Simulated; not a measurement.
# C₂H₁₀OSi₂: a spread of methods and bases

How do the results and run time of C₂H₁₀OSi₂ respond when the settings are drawn wide?

Method: the settings change from run to run; program: unnamed code, Gaussian basis.

**1. The geometry**

The geometry comes from an earlier relaxation with PBE0-D4 in a triple-zeta def2 set; it is a stationary point, not always the lowest conformer.

SMILES `O[SiH2]CC[SiH3]`, 15 atoms, charge 0, spin multiplicity 1.

Atoms are counted from 1 here; the program's logs count them from 0.

Bond lengths: O1–Si2 1.650 Å, O1–H6 0.959 Å, Si2–C3 1.874 Å, Si2–H7 1.484 Å, Si2–H8 1.494 Å, C3–C4 1.534 Å, C3–H9 1.098 Å, C3–H10 1.096 Å, C4–Si5 1.878 Å, C4–H11 1.097 Å, C4–H12 1.096 Å, Si5–H13 1.487 Å, Si5–H14 1.487 Å, Si5–H15 1.494 Å. Angles: Si2–O1–H6 117.3°, O1–Si2–C3 113.3°, O1–Si2–H7 105.3°, O1–Si2–H8 110.7°, C3–Si2–H7 109.5°, C3–Si2–H8 108.1°, H7–Si2–H8 109.8°, Si2–C3–C4 116.3°, Si2–C3–H9 106.0°, Si2–C3–H10 107.9°, C4–C3–H9 109.7°, C4–C3–H10 110.7°, H9–C3–H10 105.7°, C3–C4–Si5 116.1°, C3–C4–H11 110.3°, C3–C4–H12 110.5°, Si5–C4–H11 106.2°, Si5–C4–H12 107.6° and more.

**2. SPW92/6-31++G****

Options: density fitting with cc-pVTZ-jkfit.

Input file in.yaml:

```yaml
crystal:
  periodic: [false, false, false]
  atoms:
    - {symbol: O, position_ang: [-1.575347, 1.267226, -1.187274]}
    - {symbol: Si, position_ang: [-0.754110, -0.073780, -1.685685]}
    - {symbol: C, position_ang: [-0.231314, -1.190407, -0.275048]}
    - {symbol: C, position_ang: [0.921254, -0.683710, 0.600640]}
    - {symbol: Si, position_ang: [0.561829, 0.840916, 1.636423]}
    - {symbol: H, position_ang: [-1.084123, 1.924487, -0.690656]}
    - {symbol: H, position_ang: [-1.694708, -0.801864, -2.572253]}
    - {symbol: H, position_ang: [0.468976, 0.310135, -2.452054]}
    - {symbol: H, position_ang: [0.045859, -2.148530, -0.734652]}
    - {symbol: H, position_ang: [-1.117746, -1.400160, 0.334961]}
    - {symbol: H, position_ang: [1.236836, -1.464404, 1.303072]}
    - {symbol: H, position_ang: [1.802557, -0.465963, -0.013869]}
    - {symbol: H, position_ang: [1.693626, 1.116063, 2.560637]}
    - {symbol: H, position_ang: [-0.685260, 0.667836, 2.427817]}
    - {symbol: H, position_ang: [0.389970, 2.051156, 0.777342]}
basis:
  gaussian: {orbitals: "6-31++G**", fitting: {mean_field: cc-pVTZ-jkfit}}
hamiltonian: {xc: {name: SPW92}}
output: {forces: true}
```

Started as:

```console
> dft run in.yaml --threads 2 --pin off --events-out ev --progress --plain --max-ram 32768MiB --backend cpu
```

Standard output, shortened:

```text
Functional definition: SPW92
  name "SPW92"
  cite "Dirac, Proc. Camb. Phil. Soc. 26, 376 (1930) doi:10.1017/S0305004100016108"
  cite "Slater, Phys. Rev. 81, 385 (1951) doi:10.1103/PhysRev.81.385"
  cite "Perdew & Wang, Phys. Rev. B 45, 13244 (1992) doi:10.1103/PhysRevB.45.13244"
[...]
779 factors; integrals over basis functions are off by at most 1.2e-1 eV
[...]
mean field -19940.08930889 eV, -732.7847662239 hartree, gradient 6.4e-5 eV, S^2 0.000000; 0 other end points of the search recorded, 0 dependent functions left out
[...]
reference -19940.08941264 eV, -732.7847700364 hartree; 29, 29 occupied and 134, 134 virtual orbitals, 779 factors
Total energy: -19940.08941264 eV, -732.7847700364 hartree
Atom 0 at    -1.575347     1.267226    -1.187274 Å, force    -0.680420    -0.148341    -0.267276 eV/Å
Atom 1 at    -0.754110    -0.073780    -1.685685 Å, force     0.201250    -0.397923     0.109911 eV/Å
Atom 2 at    -0.231314    -1.190407    -0.275048 Å, force     0.333538     0.451593     0.048350 eV/Å
Atom 3 at     0.921254    -0.683710     0.600640 Å, force    -0.509977     0.115757    -0.127199 eV/Å
Atom 4 at     0.561829     0.840916     1.636423 Å, force     0.024595    -0.226766    -0.151217 eV/Å
Atom 5 at    -1.084123     1.924487    -0.690656 Å, force     0.443377     0.618701     0.494991 eV/Å
Atom 6 at    -1.694708    -0.801864    -2.572253 Å, force    -0.162741    -0.113787    -0.142306 eV/Å
Atom 7 at     0.468976     0.310135    -2.452054 Å, force     0.232230     0.062673    -0.113929 eV/Å
Atom 8 at     0.045859    -2.148530    -0.734652 Å, force     0.092042    -0.358303    -0.190397 eV/Å
Atom 9 at    -1.117746    -1.400160     0.334961 Å, force    -0.353693    -0.069810     0.217863 eV/Å
Atom 10 at     1.236836    -1.464404     1.303072 Å, force     0.124030    -0.276278     0.274272 eV/Å
Atom 11 at     1.802557    -0.465963    -0.013869 Å, force     0.339297     0.092067    -0.233005 eV/Å
Atom 12 at     1.693626     1.116063     2.560637 Å, force     0.184340     0.060472     0.147711 eV/Å
Atom 13 at    -0.685260     0.667836     2.427817 Å, force    -0.208660    -0.029139     0.114100 eV/Å
Atom 14 at     0.389970     2.051156     0.777342 Å, force    -0.059209     0.219085    -0.181869 eV/Å
Dipole moment:     0.339469    -0.187662     0.203278 e Å
```

Run time: 1.9 s. Hardware: 2 threads of AMD EPYC 7R13, shared host.

Largest force 0.908 eV/Å, dipole 2.10 D.

**3. SVWN5/def2-SVPD**

Edit in.yaml of step 2 so:

```diff
@@ -19,4 +19,4 @@
 basis:
-  gaussian: {orbitals: "6-31++G**", fitting: {mean_field: cc-pVTZ-jkfit}}
-hamiltonian: {xc: {name: SPW92}}
+  gaussian: {orbitals: def2-SVPD}
+hamiltonian: {xc: {name: SVWN5}}
 output: {forces: true}
```

Launched as before.

Standard output, shortened:

```text
Functional definition: SVWN5
  name "SVWN5"
  cite "Dirac, Proc. Camb. Phil. Soc. 26, 376 (1930) doi:10.1017/S0305004100016108"
  cite "Slater, Phys. Rev. 81, 385 (1951) doi:10.1103/PhysRev.81.385"
  cite "Vosko, Wilk & Nusair, Can. J. Phys. 58, 1200 (1980) doi:10.1139/p80-159"
[...]
1619 factors; their error is unknown
[...]
mean field -19933.44884930 eV, -732.5407338348 hartree, gradient 1.9e-5 eV, S^2 0.000000; 0 other end points of the search recorded, 0 dependent functions left out
[...]
reference -19933.44890110 eV, -732.5407357385 hartree; 29, 29 occupied and 162, 162 virtual orbitals, 1619 factors
Total energy: -19933.44890110 eV, -732.5407357385 hartree
Atom 0 at    -1.575347     1.267226    -1.187274 Å, force    -0.705238     0.134101    -0.139782 eV/Å
Atom 1 at    -0.754110    -0.073780    -1.685685 Å, force     0.348865    -0.659299     0.091907 eV/Å
[...]
Atom 5 at    -1.084123     1.924487    -0.690656 Å, force     0.377560     0.569747     0.475309 eV/Å
Atom 6 at    -1.694708    -0.801864    -2.572253 Å, force    -0.212839    -0.139064    -0.179992 eV/Å
Atom 7 at     0.468976     0.310135    -2.452054 Å, force     0.265615     0.092114    -0.147194 eV/Å
Atom 8 at     0.045859    -2.148530    -0.734652 Å, force     0.125480    -0.442748    -0.242656 eV/Å
Atom 9 at    -1.117746    -1.400160     0.334961 Å, force    -0.453601    -0.096889     0.290176 eV/Å
Atom 10 at     1.236836    -1.464404     1.303072 Å, force     0.150796    -0.368386     0.339269 eV/Å
Atom 11 at     1.802557    -0.465963    -0.013869 Å, force     0.442020     0.116928    -0.308174 eV/Å
Atom 12 at     1.693626     1.116063     2.560637 Å, force     0.230995     0.065198     0.179173 eV/Å
Atom 13 at    -0.685260     0.667836     2.427817 Å, force    -0.269153    -0.041147     0.153915 eV/Å
Atom 14 at     0.389970     2.051156     0.777342 Å, force    -0.077010     0.260710    -0.232764 eV/Å
Dipole moment:     0.310863    -0.179644     0.190915 e Å
```

Wall time 2.8 s (2 threads of AMD EPYC 7R13, shared host).

Largest force 0.833 eV/Å, dipole 1.95 D.

**4. B2GP-PLYP/def2-TZVP**

Set apart from the defaults: the search for lower states set to full.

Edit in.yaml of step 3 so:

```diff
@@ -19,4 +19,5 @@
 basis:
-  gaussian: {orbitals: def2-SVPD}
-hamiltonian: {xc: {name: SVWN5}}
+  gaussian: {orbitals: def2-TZVP}
+hamiltonian: {xc: {name: B2GP-PLYP}}
+scf: {lower_state_search: full}
 output: {forces: true}
```

Same command.

Standard output, shortened:

```text
Functional definition: B2GP-PLYP
  name "B2GP-PLYP"
  cite "Karton, Tarnopolsky, Lamère, Schatz & Martin, J. Phys. Chem. A 112, 12868 (2008) doi:10.1021/jp801805p"
  cite "Becke, Phys. Rev. A 38, 3098 (1988) doi:10.1103/PhysRevA.38.3098"
  cite "Lee, Yang & Parr, Phys. Rev. B 37, 785 (1988) doi:10.1103/PhysRevB.37.785"
[...]
1529 factors; integrals over basis functions are off by at most 1.1e-3 eV
[...]
mean field -20020.18105861 eV, -735.7280837380 hartree, gradient 5.0e-6 eV, S^2 0.000000; 0 other end points of the search recorded, 0 dependent functions left out
13 core orbitals not correlated: weight in the atoms' cores, before any rotation towards them, 1.000 or more for the frozen orbitals, at most 0.000 for the correlated occupied ones
reference -20020.18120745 eV, -735.7280892075 hartree; 16, 16 occupied and 198, 198 virtual orbitals, 1529 factors
[...]
Atom 5 at    -1.084123     1.924487    -0.690656 Å, force    -0.025303     0.015279    -0.017283 eV/Å
Atom 6 at    -1.694708    -0.801864    -2.572253 Å, force     0.112426     0.088386     0.106730 eV/Å
Atom 7 at     0.468976     0.310135    -2.452054 Å, force    -0.144921    -0.043312     0.093782 eV/Å
Atom 8 at     0.045859    -2.148530    -0.734652 Å, force    -0.024435     0.082416     0.046181 eV/Å
Atom 9 at    -1.117746    -1.400160     0.334961 Å, force     0.085948     0.010721    -0.044911 eV/Å
Atom 10 at     1.236836    -1.464404     1.303072 Å, force    -0.026808     0.065441    -0.071489 eV/Å
Atom 11 at     1.802557    -0.465963    -0.013869 Å, force    -0.077144    -0.034392     0.048881 eV/Å
Atom 12 at     1.693626     1.116063     2.560637 Å, force    -0.128261    -0.036398    -0.104616 eV/Å
Atom 13 at    -0.685260     0.667836     2.427817 Å, force     0.142127     0.013540    -0.090585 eV/Å
Atom 14 at     0.389970     2.051156     0.777342 Å, force     0.019494    -0.149284     0.096521 eV/Å
Dipole moment:     0.303449    -0.154426     0.184708 e Å
```

Run time: 25 s. Hardware: 2 threads of AMD EPYC 7R13, shared host; peak memory 0.79 GiB.

Largest force 0.269 eV/Å, dipole 1.86 D.

**5. wPBEh/def2-SVP**

This run has multiplicity 3.

Edit in.yaml of step 4 so:

```diff
@@ -19,5 +19,5 @@
 basis:
-  gaussian: {orbitals: def2-TZVP}
-hamiltonian: {xc: {name: B2GP-PLYP}}
-scf: {lower_state_search: full}
+  gaussian: {orbitals: def2-SVP}
+magnetization: {spin_polarized: true, initial_magnetization: 2}
+hamiltonian: {xc: {name: wPBEh}}
 output: {forces: true}
```

Launched as before.

Standard output, shortened:

```text
Functional definition: wPBEh
  name "wPBEh"
  cite "Heyd, Scuseria & Ernzerhof, J. Chem. Phys. 118, 8207 (2003) doi:10.1063/1.1564060"
  cite "Krukau, Vydrov, Izmaylov & Scuseria, J. Chem. Phys. 125, 224106 (2006) doi:10.1063/1.2404663"
  cite "Heyd & Scuseria, J. Chem. Phys. 120, 7274 (2004) doi:10.1063/1.1668634"
  cite "Ernzerhof & Perdew, J. Chem. Phys. 109, 3313 (1998) doi:10.1063/1.476928"
  cite "Perdew, Burke & Ernzerhof, Phys. Rev. Lett. 77, 3865 (1996) doi:10.1103/PhysRevLett.77.3865"
  parent pbe
[...]
1271 factors; integrals over basis functions are off by at most 1.2e-3 eV
126 factors; integrals over basis functions are off by at most 3.7e-7 eV
[...]
mean field -20014.83122681 eV, -735.5314810456 hartree, gradient 3.0e-5 eV, S^2 2.007007; 7 other end points of the search recorded, 0 dependent functions left out
[...]
Atom 5 at    -1.084123     1.924487    -0.690656 Å, force     1.353913     1.187606     0.879977 eV/Å
Atom 6 at    -1.694708    -0.801864    -2.572253 Å, force    -0.448234     0.095247     0.253625 eV/Å
Atom 7 at     0.468976     0.310135    -2.452054 Å, force     0.341968    -0.119362     0.181961 eV/Å
Atom 8 at     0.045859    -2.148530    -0.734652 Å, force     0.244608    -0.371617    -0.634754 eV/Å
Atom 9 at    -1.117746    -1.400160     0.334961 Å, force    -0.327116     0.250171    -0.078365 eV/Å
Atom 10 at     1.236836    -1.464404     1.303072 Å, force    -0.024576    -0.576635     0.481002 eV/Å
Atom 11 at     1.802557    -0.465963    -0.013869 Å, force     0.201891    -0.040117    -0.156096 eV/Å
Atom 12 at     1.693626     1.116063     2.560637 Å, force     0.391547    -0.355785     0.271722 eV/Å
Atom 13 at    -0.685260     0.667836     2.427817 Å, force    -0.149402    -0.129289     0.047987 eV/Å
Atom 14 at     0.389970     2.051156     0.777342 Å, force     0.053353     0.059082    -0.062865 eV/Å
Dipole moment:     0.197852    -0.410429    -0.002857 e Å
```

It took 17 s on 2 threads of AMD EPYC 7R13, shared host.

Largest force 3.208 eV/Å, dipole 2.19 D, ⟨S²⟩ 2.007.

**6. B2GP-PLYP/cc-pVTZ**

Set apart from the defaults: charge +1, multiplicity 2, high accuracy.

Edit in.yaml of step 5 so:

```diff
@@ -19,5 +19,6 @@
 basis:
-  gaussian: {orbitals: def2-SVP}
-magnetization: {spin_polarized: true, initial_magnetization: 2}
-hamiltonian: {xc: {name: wPBEh}}
-output: {forces: true}
+  gaussian: {orbitals: cc-pVTZ}
+total_charge: 1
+magnetization: {spin_polarized: true, initial_magnetization: 1}
+hamiltonian: {xc: {name: B2GP-PLYP}}
+accuracy: high
```

Started as:

```console
> dft run in.yaml --threads 2 --pin off --events-out ev --progress --plain --max-ram 32768MiB --backend cuda --devices 0, --max-vram 18GiB
```

Standard output, shortened:

```text
Functional definition: B2GP-PLYP
  name "B2GP-PLYP"
  cite "Karton, Tarnopolsky, Lamère, Schatz & Martin, J. Phys. Chem. A 112, 12868 (2008) doi:10.1021/jp801805p"
  cite "Becke, Phys. Rev. A 38, 3098 (1988) doi:10.1103/PhysRevA.38.3098"
  cite "Lee, Yang & Parr, Phys. Rev. B 37, 785 (1988) doi:10.1103/PhysRevB.37.785"
[...]
5434 factors; integrals over basis functions are off by at most 1.8e-8 eV
[...]
mean field -20010.03402991 eV, -735.3551873110 hartree, gradient 6.7e-8 eV, S^2 0.764282; 6 other end points of the search recorded, 0 dependent functions left out
13 core orbitals not correlated: weight in the atoms' cores, before any rotation towards them, 1.000 or more for the frozen orbitals, at most 0.000 for the correlated occupied ones
reference -20010.03405496 eV, -735.3551882317 hartree; 16, 15 occupied and 269, 270 virtual orbitals, 5434 factors
second order -26.28857445 eV of doubles, -0.00000000 eV of singles
Total energy: -20019.49794176 eV, -735.7029796567 hartree
```

Wall time 39 s (1 × H100 (card shared with other runs) with 2 threads of AMD EPYC 7R13, shared host); peak host memory 2.9 GiB.

⟨S²⟩ 0.764.

(Part 1 of 2 ends here.)
